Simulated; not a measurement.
# C₂H₉GaO: one molecule under many settings, part 2 of 2

Gaussian basis; the settings change from run to run.

### Step 9. B97/cc-pVDZ

The input, in.yaml:

```yaml
crystal:
  periodic: [false, false, false]
  atoms:
    - {symbol: C, position_ang: [-0.127679, 1.208100, -0.820334]}
    - {symbol: O, position_ang: [-0.372667, 0.214585, 0.162865]}
    - {symbol: C, position_ang: [0.361677, 0.433063, 1.357339]}
    - {symbol: Ga, position_ang: [-0.323243, -1.797721, -0.565297]}
    - {symbol: H, position_ang: [-0.748912, 0.967934, -1.681010]}
    - {symbol: H, position_ang: [-0.401107, 2.190618, -0.425734]}
    - {symbol: H, position_ang: [0.927022, 1.206293, -1.114378]}
    - {symbol: H, position_ang: [0.094716, 1.405696, 1.779869]}
    - {symbol: H, position_ang: [1.437920, 0.397004, 1.159166]}
    - {symbol: H, position_ang: [0.089564, -0.360141, 2.050968]}
    - {symbol: H, position_ang: [-1.355284, -1.595673, -1.739840]}
    - {symbol: H, position_ang: [-0.780719, -2.491390, 0.774501]}
    - {symbol: H, position_ang: [1.219014, -1.813169, -0.923314]}
basis:
  gaussian: {orbitals: cc-pVDZ}
hamiltonian: {xc: {name: B97}}
output: {forces: true}
```

Run with:

```bash
$ dft run in.yaml --threads 4 --pin off --events-out ev --progress --plain --max-ram 10444MiB
```

What it wrote (excerpt; [...] marks lines left out):

```text
Functional definition: B97
  name "B97"
  cite "Becke, J. Chem. Phys. 107, 8554 (1997) doi:10.1063/1.475007"
[...]
      + integral(e_c_pw_opposite_spin*poly(b97_u_opposite, cos0, cos1, cos2))
1096 factors; integrals over basis functions are off by at most 1.2e-3 eV
[...]
mean field -56640.24036296 eV, -2081.4904412050 hartree, gradient 2.7e-5 eV, S^2 0.000000; 0 other end points of the search recorded, 0 dependent functions left out
[...]
reference -56640.24039126 eV, -2081.4904422450 hartree; 30, 30 occupied and 84, 84 virtual orbitals, 1096 factors
Total energy: -56640.24039126 eV, -2081.4904422450 hartree
Atom 0 at    -0.127679     1.208100    -0.820334 Å, force     0.010606     0.071958    -0.051314 eV/Å
Atom 1 at    -0.372667     0.214585     0.162865 Å, force    -0.271696    -0.146529     0.009006 eV/Å
[...]
Atom 3 at    -0.323243    -1.797721    -0.565297 Å, force    -0.016980    -0.231822    -0.078739 eV/Å
Atom 4 at    -0.748912     0.967934    -1.681010 Å, force    -0.209688    -0.069154    -0.284935 eV/Å
Atom 5 at    -0.401107     2.190618    -0.425734 Å, force    -0.094179     0.342119     0.119206 eV/Å
Atom 6 at     0.927022     1.206293    -1.114378 Å, force     0.354944     0.026977    -0.118518 eV/Å
Atom 7 at     0.094716     1.405696     1.779869 Å, force    -0.085034     0.327835     0.159440 eV/Å
Atom 8 at     1.437920     0.397004     1.159166 Å, force     0.373477    -0.002331    -0.036466 eV/Å
Atom 9 at     0.089564    -0.360141     2.050968 Å, force    -0.092277    -0.255193     0.237521 eV/Å
Atom 10 at    -1.355284    -1.595673    -1.739840 Å, force    -0.068758    -0.006992    -0.077868 eV/Å
Atom 11 at    -0.780719    -2.491390     0.774501 Å, force    -0.033679    -0.062018     0.076533 eV/Å
Atom 12 at     1.219014    -1.813169    -0.923314 Å, force     0.094074    -0.021700    -0.029021 eV/Å
Dipole moment:     0.186957     0.819349     0.249912 e Å
```

Run time: 4 s. Hardware: 4 threads of Arm Neoverse V2, shared host.

Largest force 0.375 eV/Å, dipole 4.21 D.

### Step 10. PBE-QIDH/def2-SVPD

Set apart from the defaults: unrestricted orbitals.

in.yaml: that of step 9 with these lines changed.

```diff
@@ -17,4 +17,5 @@
 basis:
-  gaussian: {orbitals: cc-pVDZ}
-hamiltonian: {xc: {name: B97}}
+  gaussian: {orbitals: def2-SVPD}
+magnetization: {spin_polarized: true, initial_magnetization: 0}
+hamiltonian: {xc: {name: PBE-QIDH}}
 output: {forces: true}
```

Same command.

What it wrote (excerpt; [...] marks lines left out):

```text
Functional definition: PBE-QIDH
  name "PBE-QIDH"
  cite "Brémond, Sancho-García, Pérez-Jiménez & Adamo, J. Chem. Phys. 141, 031101 (2014) doi:10.1063/1.4890314"
  cite "Perdew, Burke & Ernzerhof, Phys. Rev. Lett. 77, 3865 (1996) doi:10.1103/PhysRevLett.77.3865"
[...]
1699 factors; integrals over basis functions are off by at most 1.4e-3 eV
[...]
mean field -56605.22531595 eV, -2080.2036619614 hartree, gradient 4.0e-6 eV, S^2 0.000000; 0 other end points of the search recorded, 0 dependent functions left out
12 core orbitals not correlated: weight in the atoms' cores, before any rotation towards them, 1.000 or more for the frozen orbitals, at most 0.000 for the correlated occupied ones
reference -56605.22533090 eV, -2080.2036625106 hartree; 18, 18 occupied and 143, 143 virtual orbitals, 1699 factors
second order -22.91331972 eV of doubles, -0.00000000 eV of singles
[...]
Atom 3 at    -0.323243    -1.797721    -0.565297 Å, force    -0.024526     0.066373     0.029151 eV/Å
Atom 4 at    -0.748912     0.967934    -1.681010 Å, force    -0.047499    -0.009599    -0.067585 eV/Å
Atom 5 at    -0.401107     2.190618    -0.425734 Å, force    -0.023473     0.049903     0.035758 eV/Å
Atom 6 at     0.927022     1.206293    -1.114378 Å, force     0.072209    -0.022547     0.002039 eV/Å
Atom 7 at     0.094716     1.405696     1.779869 Å, force    -0.028265     0.057630     0.014109 eV/Å
Atom 8 at     1.437920     0.397004     1.159166 Å, force     0.062208    -0.006675    -0.042725 eV/Å
Atom 9 at     0.089564    -0.360141     2.050968 Å, force    -0.018892    -0.055018     0.059719 eV/Å
Atom 10 at    -1.355284    -1.595673    -1.739840 Å, force     0.085642    -0.023510     0.085104 eV/Å
Atom 11 at    -0.780719    -2.491390     0.774501 Å, force     0.041578     0.044886    -0.106655 eV/Å
Atom 12 at     1.219014    -1.813169    -0.923314 Å, force    -0.116044     0.002996     0.027763 eV/Å
Dipole moment:     0.189957     0.812952     0.247018 e Å
```

It took 19 s on 4 threads of Arm Neoverse V2, shared host; peak memory 1 GiB.

Largest force 0.234 eV/Å, dipole 4.18 D, ⟨S²⟩ 0.000.

### Step 11. All runs side by side

```tsv
level	charge	multiplicity	geometry	functions	energy (eV)	time
SVWN5/aug-pcseg-2	0	1	relaxed	404	-56530.004	4.4 s
r2SCAN/STO-3G	-1	2	shaken	42	-55969.300	3.3 s
B3LYP5/def2-SVPD	0	1	scaled, point charge	173	-56628.224	9 s
r2SCANh/def2-TZVPD	0	1	relaxed	249	-56643.570	8 s
B97/cc-pVDZ	0	1	shaken, point charge	114	-56636.023	3 s
wB97X/6-31G*	0	1	shaken	98	-56637.443	3 s
RPA/def2-mTZVPP	0	1	relaxed	143	-56598.633	8 s
B97/cc-pVDZ	0	1	relaxed	114	-56640.240	4 s
PBE-QIDH/def2-SVPD	0	1	relaxed	173	-56612.863	19 s
```

### Step 12. What came out

The summary covers parts 1 to 2.

| quantity | value |
| --- | --- |
| runs | 9 |
| quickest | B97/cc-pVDZ, 3 s |
| slowest | PBE-QIDH/def2-SVPD, 19 s |
| spread of total energies, same state and geometry | 113.6 eV |
| dipole, same state and geometry | 4.01 to 4.21 D |

Run time spans a factor of 6, from B97/cc-pVDZ to PBE-QIDH/def2-SVPD. The jobs differ in tasks and options as well as level. Total energies at one charge and spin differ by 114 eV between levels, so only differences within one level mean anything. At the PBE0-D4/def2-TZVP geometry and in the same state, runs without warnings or point charges leave forces up to 0.58 eV/Å (SVWN5/aug-pcseg-2). At that geometry and state the dipole changes by 5 % between the lowest and highest value.
